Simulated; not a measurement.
**KCl: stress in a strained cell**

Aim: deform KCl (equal xx and yy strain of -1 %) and compute stress, forces and field gradients with LAPW, PAW and all-electron datasets made for the crystal.

Program: an electronic-structure code. Level of theory: DFT PBEsol, scalar-relativistic. These are calculated values, not measurements.

### 1 Starting point

The structure is cubic, space group Pm-3m (No. 221). Conventional cell: a = 3.634 Å, b = 3.634 Å, c = 3.634 Å, α = 90.00°, β = 90.00°, γ = 90.00°. K (site symmetry m-3m) is surrounded by 8 Cl at 3.15 Å. Cl (site symmetry m-3m) is surrounded by 8 K at 3.15 Å.

Coordinates:

```xyz
2
Lattice="3.6340 0.0000 0.0000 0.0000 3.6340 0.0000 0.0000 0.0000 3.6340" Properties=species:S:1:pos:R:3 pbc="T T T"
K     0.0000    0.0000    0.0000
Cl    1.8170    1.8170    1.8170
```

Atoms are numbered in the order of the input: K1, Cl2.

### 2 The deformed structure

Space group Pm-3m before, P4/mmm after.

### 3 LAPW, all electrons

Contents of input.yaml:

```yaml
crystal:
  lattice:
    - [3.59766, 0.0, 0.0]
    - [0.0, 3.59766, 0.0]
    - [0.0, 0.0, 3.634]
  atoms:
    - { symbol: K, position: [0.0, 0.0, 0.0] }
    - { symbol: Cl, position: [0.5, 0.5, 0.5] }
kpoints:
  mp_grid: { grid: [7, 7, 7] }
  band_path:
    path:
      - [0.0, 0.0, 0.0]
      - [0.0, 0.5, 0.0]
      - [0.5, 0.5, 0.0]
      - [0.0, 0.0, 0.0]
      - [0.0, 0.0, 0.5]
      - [0.0, 0.5, 0.5]
      - [0.5, 0.5, 0.5]
      - [0.0, 0.0, 0.5]
      - [0.0, 0.5, 0.0]
    npoints: 5
scf:
  occupations: { method: fermi_dirac, width: 0.02 }
hamiltonian:
  xc: pbesol
  pseudopotentials: { kind: all_electron, lapw: { basis_error: 0.0005 } }
output:
  forces: true
  stress: true
  eigenvalues: true
```

On the command line:

```bash
$ dft run input.yaml --threads 1 --pin off --max-ram 3072MiB --backend cpu --events-out ev --progress --plain --runs-dir out
```

Standard output (excerpt; [...] marks lines left out):

```text
LAPW: plane waves up to 6.340 Å⁻¹, error target 5.0e-4 eV per atom; small_component_spin mean_spin; Cl in spheres of 1.536 Å, 15 of its electrons in bands, Dirac shells []; K in spheres of 1.590 Å, 9 of its electrons in bands, Dirac shells []
[...]
Pseudopotentials: kind: all_electron
Pseudopotential: K, LAPW, valence charge 9, Koelling and Harmon's equation, gaussian nucleus
Pseudopotential: Cl, LAPW, valence charge 15, Koelling and Harmon's equation, gaussian nucleus
Functional definition: PBEsol
[...]
Crystal: 2 atoms, lattice volume = 47.035 Å³
Basis set: ecut = 153.16736955532724 eV, 203 PW (Γ), exchange–correlation at level 2
Bands: 16, of which v1, the nominal top of the filled ones, is band 12 counted from 1 (11 counted from 0)
Symmetry: 16 space group operations
Space group: P4/mmm (ITA 123), of the structure as read, at distance tolerance 3.6e-5 Å
k-points: 40 of 343
[...]
SCF iter   1: F=—  HF=-28906.220706 eV  |F-HF|=—  |Δ(HF+E_count)|=         —  Δρ=1.78e-2  dr2=3.33e-1  ethr=1.39e-3  ⟨swp⟩=2.2  Hψ=4346  notcnv=0
[...]
the basis was enlarged: its passes take 109.3 KiB over the memory plan, 1 of 1 planned eigensolver slots
[...]
SCF iter   6: F=-28905.981073 eV  HF=-28905.981073 eV  |F-HF|=1.96e-8  |Δ(HF+E_count)|=   1.44e-6  Δρ=4.87e-6  dr2=1.13e-8  ethr=2.39e-9  ⟨swp⟩=3.0  Hψ=2090  notcnv=0
[...]
NSCF: frozen V_eff on 41 k-points
SCF converged after 6 iterations
Free energy (F): -28905.981073 eV
[...]
E sigma→0 (E₀):  -28905.981073 eV
Fermi energy:    7.017530 eV
[...]
--- Forces (eV/Å), atoms counted from 1 ---
  atom   1  K      0.00000000     0.00000000     0.00000000
  atom   2  Cl     0.00000000     0.00000000     0.00000000
[...]
--- Stress (GPa, compression-positive) ---
        3.145636       0.000000       0.000000
        0.000000       3.145636       0.000000
        0.000000       0.000000       2.623647
  P = ⅓ Tr σ = 2.9716 GPa (29.716 kbar)
--- Band table (eV; the first three rows and the last of 40) ---
  k-point 0: bands = ["-238.9096", "-178.1162", "-178.1141", "-178.1141", "-23.3613", "-8.6838", "-6.7745", "-6.7624", "-6.7624", "3.9845", "4.0499", "4.0499", "9.7402", "10.4129", "10.4605", "15.2161"]
[...]
```

It took 5.2 s on 1 thread of Arm Neoverse V2, shared host; peak memory 0.25 GiB.

In short: pressure 2.97 GPa; gap 5.46 eV, indirect from R to Γ.

### 4 PAW with frozen cores

Contents of input.yaml:

```yaml
crystal:
  lattice:
    - [3.59766, 0.0, 0.0]
    - [0.0, 3.59766, 0.0]
    - [0.0, 0.0, 3.634]
  atoms:
    - { symbol: K, position: [0.0, 0.0, 0.0] }
    - { symbol: Cl, position: [0.5, 0.5, 0.5] }
kpoints:
  mp_grid: { grid: [7, 7, 7] }
scf:
  occupations: { method: fermi_dirac, width: 0.02 }
hamiltonian:
  xc: pbesol
  pseudopotentials: { kind: paw }
output:
  forces: true
  stress: true
  eigenvalues: true
  efg: { contact_densities: true }
```

On the command line:

```bash
$ dft run input.yaml --threads 1 --pin off --max-ram 3072MiB --backend cpu --events-out ev --progress --plain --runs-dir out
```

Standard output (excerpt; [...] marks lines left out):

```text
[...]
Pseudopotentials: kind: paw
Pseudopotential: K, paw, valence charge 9, recommended cutoff 420 eV (normal)
Pseudopotential: Cl, paw, valence charge 7, recommended cutoff 420 eV (normal)
Functional definition: PBEsol
[...]
Crystal: 2 atoms, lattice volume = 47.035 Å³
Basis set: ecut = 420 eV, 925 PW (Γ), exchange–correlation on 50×50×50 points (8 copies of the dense FFT grid, shifted against one another)
Bands: 12, of which v1, the nominal top of the filled ones, is band 8 counted from 1 (7 counted from 0)
Symmetry: 16 space group operations
Space group: P4/mmm (ITA 123), of the structure as read, at distance tolerance 3.6e-5 Å
k-points: 40 of 343
[...]
SCF iter   1: F=—  HF=-2580.593689 eV  |F-HF|=—  |Δ(HF+E_count)|=         —  Δρ=4.27e-3  dr2=1.17e-2  ethr=1.77e-3  ⟨swp⟩=5.9  Hψ=3111  notcnv=0
[...]
Fermi energy:    6.434744 eV
[...]
--- Forces (eV/Å), atoms counted from 1 ---
  atom   1  K      0.00000000     0.00000000     0.00000000
  atom   2  Cl     0.00000000     0.00000000     0.00000000
[...]
--- Stress (GPa, compression-positive) ---
        3.147348       0.000000       0.000000
        0.000000       3.147348       0.000000
        0.000000       0.000000       2.624971
  P = ⅓ Tr σ = 2.9732 GPa (29.732 kbar)
--- PAW observables at the nuclei: V_zz in 10²¹ V/m², potentials from the cell's mean, atoms counted from 1 ---
  atom   1  K  V_zz =    -0.136468   η = 0.0000   by run symmetry: allowed
            electrostatic potential = -2064.914440 V   contact ρ = 34665.868071 e/Å³
  atom   2  Cl V_zz =    +0.270194   η = 0.0000   by run symmetry: allowed
            electrostatic potential = -1775.259608 V   contact ρ = 24015.970804 e/Å³
--- Band table (eV; the first three rows and the last of 40) ---
  k-point 0: bands = ["-23.9446", "-9.2677", "-7.3591", "-7.3471", "-7.3471", "3.4016", "3.4670", "3.4670", "9.1575", "9.8305", "9.8781", "14.6325"]
[...]
```

Wall time 2.1 s (1 thread of Arm Neoverse V2, shared host); peak memory 0.31 GiB.

Result: pressure 2.97 GPa; gap on the k mesh 5.49 eV (an odd mesh misses the zone boundary); Vzz K1 -0.14 (η = 0.00), Cl2 0.27 (η = 0.00) (10²¹ V/m²).

### 5 Datasets made for this crystal

Edit input.yaml of step 4 so:

```diff
@@ -14,3 +14,3 @@
   xc: pbesol
-  pseudopotentials: { kind: paw }
+  pseudopotentials: { kind: all_electron, datasets: crystal }
 output:
```

On the command line:

```bash
$ dft run input.yaml --threads 1 --pin off --max-ram 3072MiB --backend cpu --events-out ev --progress --plain --runs-dir out
```

Standard output (excerpt; [...] marks lines left out):

```text
[...]
Pseudopotentials: kind: all_electron
Pseudopotential: K, paw, valence charge 9, recommended cutoff 260 eV (normal), Koelling and Harmon's equation, gaussian nucleus
Pseudopotential: Cl, paw, valence charge 7, recommended cutoff 260 eV (normal), Koelling and Harmon's equation, gaussian nucleus
Functional definition: PBEsol
[...]
Crystal: 2 atoms, lattice volume = 47.035 Å³
Basis set: ecut = 260 eV, 461 PW (Γ), exchange–correlation on 40×40×40 points (8 copies of the dense FFT grid, shifted against one another)
Bands: 12, of which v1, the nominal top of the filled ones, is band 8 counted from 1 (7 counted from 0)
Symmetry: 16 space group operations
Space group: P4/mmm (ITA 123), of the structure as read, at distance tolerance 3.6e-5 Å
k-points: 40 of 343
[...]
--- Forces (eV/Å), atoms counted from 1 ---
  atom   1  K      0.00000000     0.00000000     0.00000000
  atom   2  Cl     0.00000000     0.00000000     0.00000000
[...]
--- Stress (GPa, compression-positive) ---
        3.145651       0.000000       0.000000
        0.000000       3.145651       0.000000
        0.000000       0.000000       2.623416
  P = ⅓ Tr σ = 2.9716 GPa (29.716 kbar)
--- PAW observables at the nuclei: V_zz in 10²¹ V/m², potentials from the cell's mean, atoms counted from 1 ---
  atom   1  K  V_zz =    -0.136058   η = 0.0000   by run symmetry: allowed
            electrostatic potential = -2063.486617 V   contact ρ = 34705.953658 e/Å³
  atom   2  Cl V_zz =    +0.267807   η = 0.0000   by run symmetry: allowed
            electrostatic potential = -1773.795738 V   contact ρ = 24040.622828 e/Å³
--- Band table (eV; the first three rows and the last of 40) ---
  k-point 0: bands = ["-23.3617", "-8.6837", "-6.7748", "-6.7627", "-6.7627", "3.9846", "4.0500", "4.0500", "9.7405", "10.4131"]
[...]
```

Run time: 3.5 s. Hardware: 1 thread of Arm Neoverse V2, shared host; peak memory 0.36 GiB.

This run gives: pressure 2.97 GPa; gap on the k mesh 5.49 eV (an odd mesh misses the zone boundary); Vzz K1 -0.14 (η = 0.00), Cl2 0.27 (η = 0.00) (10²¹ V/m²).

### 6 Stress and forces compared

Stress (GPa, compression positive):

```
          method    xx    yy    zz    yz    xz    xy
            LAPW  3.15  3.15  2.62  0.00  0.00  0.00
             PAW  3.15  3.15  2.62  0.00  0.00  0.00
crystal datasets  3.15  3.15  2.62  0.00  0.00  0.00
```

| method | pressure (GPa) | gap on the k mesh (eV) | Vzz K1 (10²¹ V/m²) | Vzz Cl2 (10²¹ V/m²) | SCF cycles, all passes |
| --- | --- | --- | --- | --- | --- |
| LAPW | 2.97 | 5.49 | – | – | 6 |
| PAW | 2.97 | 5.49 | -0.14 | 0.27 | 6 |
| crystal datasets | 2.97 | 5.49 | -0.14 | 0.27 | 7 |

### 7 Outcome

| quantity | value |
| --- | --- |
| pressure | LAPW 2.97, PAW 2.97, crystal datasets 2.97 GPa |
| largest shear or deviatoric stress (LAPW) | 0.35 GPa |

In words: The largest part of the stress beyond the pressure is 0.35 GPa in size, in the zz component; the atoms are carried along and not relaxed. No run of the undeformed cell stands beside it, so the pressure holds what the given cell had before the change. PAW: stress within 0.01 GPa of LAPW. Crystal datasets: stress within 0.01 GPa of LAPW.
